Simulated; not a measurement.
# ZrNbO3: one candidate of a structure search, part 3 of 3

Aim: relax a trial structure of ZrNbO3 and see where it ends.

DFT PBE, scalar-relativistic, plane waves, PAW. The steps go on from the part before.

### Step 4. Changing settings: ecutwfc 550 eV

Contents of input.yaml:

```yaml
crystal:
  lattice:
    - [4.1134890049, 0.0, 0.0]
    - [0.0, 4.1134890049, 0.0]
    - [0.0, 0.0, 4.1134890049]
  atoms:
    - { symbol: Zr, position: [0.5, 0.5, 0.5] }
    - { symbol: Nb, position: [0.0, 0.0, 0.0], spin: 2.51 }
    - { symbol: O, position: [0.0, 0.5, 0.5] }
    - { symbol: O, position: [0.5, 0.0, 0.5] }
    - { symbol: O, position: [0.5, 0.5, 0.0] }
basis:
  ecutwfc: "550 eV"
kpoints:
  mp_grid: { grid: [10, 10, 10] }
hamiltonian:
  xc: pbe
scf:
  occupations: { method: gaussian, width: 0.1 }
output:
  forces: true
  eigenvalues: true
  stress: true
magnetization:
  spin_polarized: true
```

Run with:

```bash
$ dft run input.yaml --threads 1 --pin off --max-ram 2560MiB --backend cpu --events-out ev --progress --plain --runs-dir out
```

Standard output:

```text
Warning: RAYON_NUM_THREADS=1 ignored (pool sized by the plan → 1); use --threads N
Engine: dft, x86_64-unknown-linux-gnu
Pseudopotentials: kind: paw
Pseudopotential: Zr, paw, valence charge 12, recommended cutoff 420 eV (normal), Zr.paw
Pseudopotential: Nb, paw, valence charge 13, recommended cutoff 420 eV (normal), Nb.paw
Pseudopotential: O, paw, valence charge 6, recommended cutoff 420 eV (normal), O.paw
Functional definition: PBE
  parameter kappa = 0.804
  parameter beta = 0.06672455060314922
  exchange = pbe_x(kappa = kappa, mu = beta*pi^2/3)
  correlation = pbe_c(beta = beta)
Crystal: 5 atoms, lattice volume = 69.603 Å³
Basis set: ecut = 550 eV, 2007 PW (Γ), exchange–correlation on 64×64×64 points (8 copies of the dense FFT grid, shifted against one another)
Bands: 28, of which v1, the nominal top of the filled ones, is band 22 counted from 1 (21 counted from 0)
Symmetry: 48 space group operations
Space group: Pm-3m (ITA 221), of the structure as read, at distance tolerance 4.1e-5 Å
Magnetic group: BNS 221.92 (UNI 1594), of the structure as read, at distance tolerance 4.1e-5 Å
k-points: 56 of 1000
Non-local potential: Zr, projectors of the file, l = 0: 3, l = 1: 2, l = 2: 2, l = 3: 2
Non-local potential: Nb, projectors of the file, l = 0: 3, l = 1: 2, l = 2: 2, l = 3: 1
Non-local potential: O, projectors of the file, l = 0: 2, l = 1: 2, l = 2: 1
PAW form: soft (Blöchl's): semilocal exchange-correlation on the pseudo side does not see the compensation charge
PAW one-centre angular grid: Zr, 590 points (default); XC on 64 Gauss nodes
PAW one-centre angular grid: Nb, 590 points (default); XC on 64 Gauss nodes
PAW one-centre angular grid: O, 110 points (default); XC on 64 Gauss nodes
Initial density: superposition of atomic densities (chi_scale 0.1, normalization cell, long waves kept (reshape's long-wave potential 0.01 eV rms))
Starting moments: Σ|m| = 2.51 μB on 1 of 5 sites
Initial wavefunctions: pseudopotential atomic-orbital guess
Functional: x = pbe(κ = 0.804, μ = 0.2195149727645171), c = pbe(β = 0.06672455060314922)
SCF iter   1: F=—  HF=-10439.772783 eV  |F-HF|=—  |Δ(HF+E_count)|=         —  Δρ=2.84e-2 (↑2.84e-2 ↓2.58e-2)  dr2=1.40e0  dr2_m=9.87e-2  M=2.983 μB ∫|m|=3.020 μB  β_m=0.30  ethr=3.10e-3  ⟨swp⟩=5.2  Hψ=12047  notcnv=0
Mixer restart at iter 1: flushing history
preconditioner: auto → Kerker (q_TF=auto, 2.518 Å⁻¹)  [metal: Δε(μ)=0.021 eV  Ē_g=9.303 eV  σ=0.100 eV  W_gap=0.12  n_scr=18 (ndim 8)  ℏωp=23.1 eV  f_vac=0.000  D(μ)=3.27/eV (n_scr^D=26)]
spin=Collinear: Kerker preconditioning applied to the charge; magnetization (m = ρ↑ − ρ↓) channel mixes plain (no charge-response kernel on spin).
SCF iter   2: F=—  HF=-10439.758708 eV  |F-HF|=—  |Δ(HF+E_count)|=   1.41e-2  Δρ=2.08e-2 (↑2.08e-2 ↓1.94e-2)  dr2=8.88e-1  dr2_m=5.13e-2  M=2.993 μB ∫|m|=3.035 μB  β_m=0.65  ethr=3.10e-3  ⟨swp⟩=1.8  Hψ=4220  notcnv=0  defer=71
SCF iter   3: F=—  HF=-10439.668300 eV  |F-HF|=—  |Δ(HF+E_count)|=   9.04e-2  Δρ=5.78e-3 (↑5.78e-3 ↓5.08e-3)  dr2=6.04e-2  dr2_m=8.19e-4  M=3.000 μB ∫|m|=3.095 μB  β_m=0.62  ethr=2.07e-3  ⟨swp⟩=2.4  Hψ=5702  notcnv=0  defer=114
SCF iter   4: F=—  HF=-10439.665720 eV  |F-HF|=—  |Δ(HF+E_count)|=   2.58e-3  Δρ=1.99e-3 (↑1.99e-3 ↓1.78e-3)  dr2=9.41e-3  dr2_m=4.11e-4  M=3.000 μB ∫|m|=3.103 μB  β_m=0.76  ethr=1.40e-4  ⟨swp⟩=2.5  Hψ=5529  notcnv=0  defer=136
SCF iter   5: F=—  HF=-10439.674331 eV  |F-HF|=—  |Δ(HF+E_count)|=   8.61e-3  Δρ=9.69e-4 (↑9.69e-4 ↓4.83e-4)  dr2=1.10e-3  dr2_m=9.95e-5  M=3.000 μB ∫|m|=3.121 μB  β_m=0.88  ethr=2.19e-5  ⟨swp⟩=2.3  Hψ=4991  notcnv=0  defer=137
SCF iter   6: F=—  HF=-10439.675205 eV  |F-HF|=—  |Δ(HF+E_count)|=   8.75e-4  Δρ=3.13e-4 (↑3.13e-4 ↓2.18e-4)  dr2=9.30e-5  dr2_m=1.43e-5  M=3.000 μB ∫|m|=3.122 μB  β_m=0.94  ethr=2.56e-6  ⟨swp⟩=2.0  Hψ=5136  notcnv=0  defer=137
SCF iter   7: F=—  HF=-10439.674827 eV  |F-HF|=—  |Δ(HF+E_count)|=   3.79e-4  Δρ=1.15e-4 (↑1.15e-4 ↓6.20e-5)  dr2=1.88e-5  dr2_m=1.39e-6  M=3.000 μB ∫|m|=3.122 μB  β_m=0.97  ethr=2.16e-7  ⟨swp⟩=2.0  Hψ=5350  notcnv=0  defer=137
SCF iter   8: F=—  HF=-10439.674836 eV  |F-HF|=—  |Δ(HF+E_count)|=   9.61e-6  Δρ=2.56e-5 (↑2.56e-5 ↓1.45e-5)  dr2=8.49e-7  dr2_m=5.32e-8  M=3.000 μB ∫|m|=3.122 μB  β_m=0.98  ethr=4.38e-8  ⟨swp⟩=2.2  Hψ=4545  notcnv=0  defer=137
SCF iter   9: F=—  HF=-10439.674837 eV  |F-HF|=—  |Δ(HF+E_count)|=   4.93e-7  Δρ=3.01e-6 (↑3.01e-6 ↓2.64e-6)  dr2=1.32e-8  dr2_m=1.11e-9  M=3.000 μB ∫|m|=3.122 μB  β_m=0.99  ethr=1.97e-9  ⟨swp⟩=2.2  Hψ=5367  notcnv=0  defer=137
SCF iter  10: F=-10439.674837 eV  HF=-10439.674837 eV  |F-HF|=1.55e-10  |Δ(HF+E_count)|=   1.41e-8  Δρ=6.81e-7 (↑4.94e-7 ↓6.81e-7)  dr2=7.33e-10  dr2_m=6.25e-11  M=3.000 μB ∫|m|=3.122 μB  ethr=3.07e-11  ⟨swp⟩=4.1  Hψ=10749  notcnv=0
SCF 1 converged in 10 iterations: F = -10439.674837 eV  dr2 = 7.33e-10
the search or the solves at the SCF's close seem to have found levels that the self-consistency loop had missed (the run counts 1). By its estimate they hold under 1e-12 electrons; where the run keeps them, the occupations were computed again with them
SCF converged after 10 iterations
Magnetization: 3.0000 μB (23.0000 up, 20.0000 down)
Absolute magnetization: 3.1254 μB (∫|ρ↑−ρ↓|, with the PAW one-centre terms)
Spin contamination: 0.0312 ħ² per cell (⟨S²⟩ above its minimum at these occupations)
Per-site moments (μB) at R_I (Å): [(0.020069466205658592, 0.848407107260625), (2.2939634565895313, 1.199828837501701), (-0.01693983461939342, 0.848407107260625), (-0.016939834619393655, 0.848407107260625), (-0.016939834619393572, 0.848407107260625)]
Free energy (F): -10439.674837 eV
Harris-Foulkes:  -10439.674837 eV  (|F-HF|=1.55e-10)
Internal energy: -10439.659878 eV  (E = F + TS)
E sigma→0 (E₀):  -10439.667357 eV
Entropy (-TS):   -0.014959 eV (-2.992 meV/atom)
Fermi energy:    11.958365 eV
--- Per-component energies (eV) ---
  E_band       = -244.493700
  E_kinetic    = 1250.109313
  E_local      = -2493.923807  (includes V_loc(G=0)·N_el)
  E_nonlocal   = 344.636872
  E_hartree    = 815.867950
  E_xc         = -556.597524
  E_vxc        = -683.567630  (∫ρ·V_xc dr)
  E_paw        = -6501.157943  (= ΣΔE_a)
  E_vpaw       = -293.486764  (= ΣTr[D̂ρ^β])
  E_aug_tail   = 0.001874  (compensation charges beyond the density's cutoff)
  E_ewald      = -3298.596613
  E_smearing   = -0.014959  (= −TS)
  E_closure    = 0.000000  (closes the sum)
  Σ components = -10439.674837   (vs F -10439.674837, Δ=0.00e0)
--- Forces (eV/Å), atoms counted from 1 ---
  atom   1  Zr     0.00000000     0.00000000     0.00000000
  atom   2  Nb     0.00000000     0.00000000     0.00000000
  atom   3  O      0.00000000     0.00000000     0.00000000
  atom   4  O     -0.00000000    -0.00000000    -0.00000000
  atom   5  O     -0.00000000     0.00000000    -0.00000000
  max |Σ_I F_I| component: 2.84e-29 eV/Å
--- Stress (GPa, compression-positive) ---
       -0.008087       0.000000       0.000000
        0.000000      -0.008087       0.000000
        0.000000       0.000000      -0.008087
  P = ⅓ Tr σ = -0.0081 GPa (-0.081 kbar)
--- Band table (eV; the first three rows and the last of 112) ---
  k-point 0 ↑: bands = ["-44.5077", "-37.1523", "-20.6507", "-20.6507", "-20.6507", "-15.3832", "-15.3832", "-15.3832", "-7.2428", "-6.8029", "-6.8029", "7.4372", "7.4372", "7.4372", "8.4645", "8.4645", "8.4645", "9.1490", "9.1490", "9.1490", "10.4768", "10.4768", "11.0432", "11.0432", "11.0432", "11.5366", "14.1967", "14.1967"]
  k-point 1 ↑: bands = ["-44.5076", "-37.1520", "-20.6527", "-20.6504", "-20.6504", "-15.4168", "-15.3826", "-15.3826", "-7.1976", "-6.8003", "-6.7280", "7.3022", "7.4091", "7.4091", "8.3021", "8.3234", "8.3234", "8.7647", "9.1260", "9.1260", "10.5544", "10.6735", "11.0780", "11.2381", "11.2381", "11.8085", "14.1349", "14.3275"]
  k-point 2 ↑: bands = ["-44.5075", "-37.1509", "-20.6582", "-20.6498", "-20.6498", "-15.5022", "-15.3811", "-15.3811", "-7.1200", "-6.7934", "-6.4842", "6.9535", "7.3395", "7.3395", "7.9361", "7.9685", "8.0076", "8.0076", "9.0862", "9.0862", "10.7668", "11.0980", "11.1754", "11.6813", "11.6813", "12.4629", "13.9677", "14.6682"]
  k-point 55 ↓: bands = ["-42.9135", "-37.1135", "-18.8458", "-18.8458", "-18.8458", "-15.6635", "-15.6635", "-15.6635", "-5.6552", "-5.6552", "-5.6552", "5.5477", "5.5477", "5.6071", "5.6071", "5.6071", "6.0300", "9.4255", "9.4255", "9.4255", "13.0348", "13.0348", "13.0348", "14.2796", "14.2796", "15.5658", "17.0600", "17.0600"]
```

Wall time 43 s (1 thread of Intel Xeon at 2.50GHz (Skylake/Cascade Lake), shared host); peak memory 0.58 GiB.

| run | ending | energy change | pressure (GPa) | gap (eV) | abs. moment (μB) | force (eV/Å) | cycles | time |
| --- | --- | --- | --- | --- | --- | --- | --- | --- |
| step 3 | converged | 0 | 0.0 | 0.00 | 3.12 | 0.00 | - | 2.4 min |
| variant | converged | -3.7 meV/atom | 0.0 | 0.00 | 3.13 | 0.00 | 10 | 43 s |

Changing the cutoff moves the energy by -3.7 meV/atom. More plane waves (550 against 420 eV) lower the energy, so the reference carries at least that much basis error.

### Step 5. What came out

The summary covers parts 1 to 3. Changes of volume or cell count from the first structure of part 1.

| quantity | value |
| --- | --- |
| symmetry at the end (tolerance 0.05 Å) | space group Pm-3m (No. 221) |
| conventional cell | a = 4.113 Å, b = 4.113 Å, c = 4.113 Å, α = 90.00°, β = 90.00°, γ = 90.00° |
| volume | 13.92 Å³/atom |
| energy over the elements (uncorrected; H, N, O, F and Cl as molecules) | -1.72 eV/atom |
| gap on the mesh | none (metal) |
| total moment | 3.00 μB/cell |

**Reading.** The space group Pm-3m (No. 221) is kept, and the volume per atom grows by 1.0 % from the first guess. It lies below the elements, which doesn't yet make it stable: competing phases were not computed in this session. No finished test with a distortion of lower symmetry is shown, so the end may be a saddle point. An odd count of electrons in a cell without spin polarisation forces a partly filled band, so those cells are metals by count; spin or a larger cell could change that. Other magnetic orders were not searched.
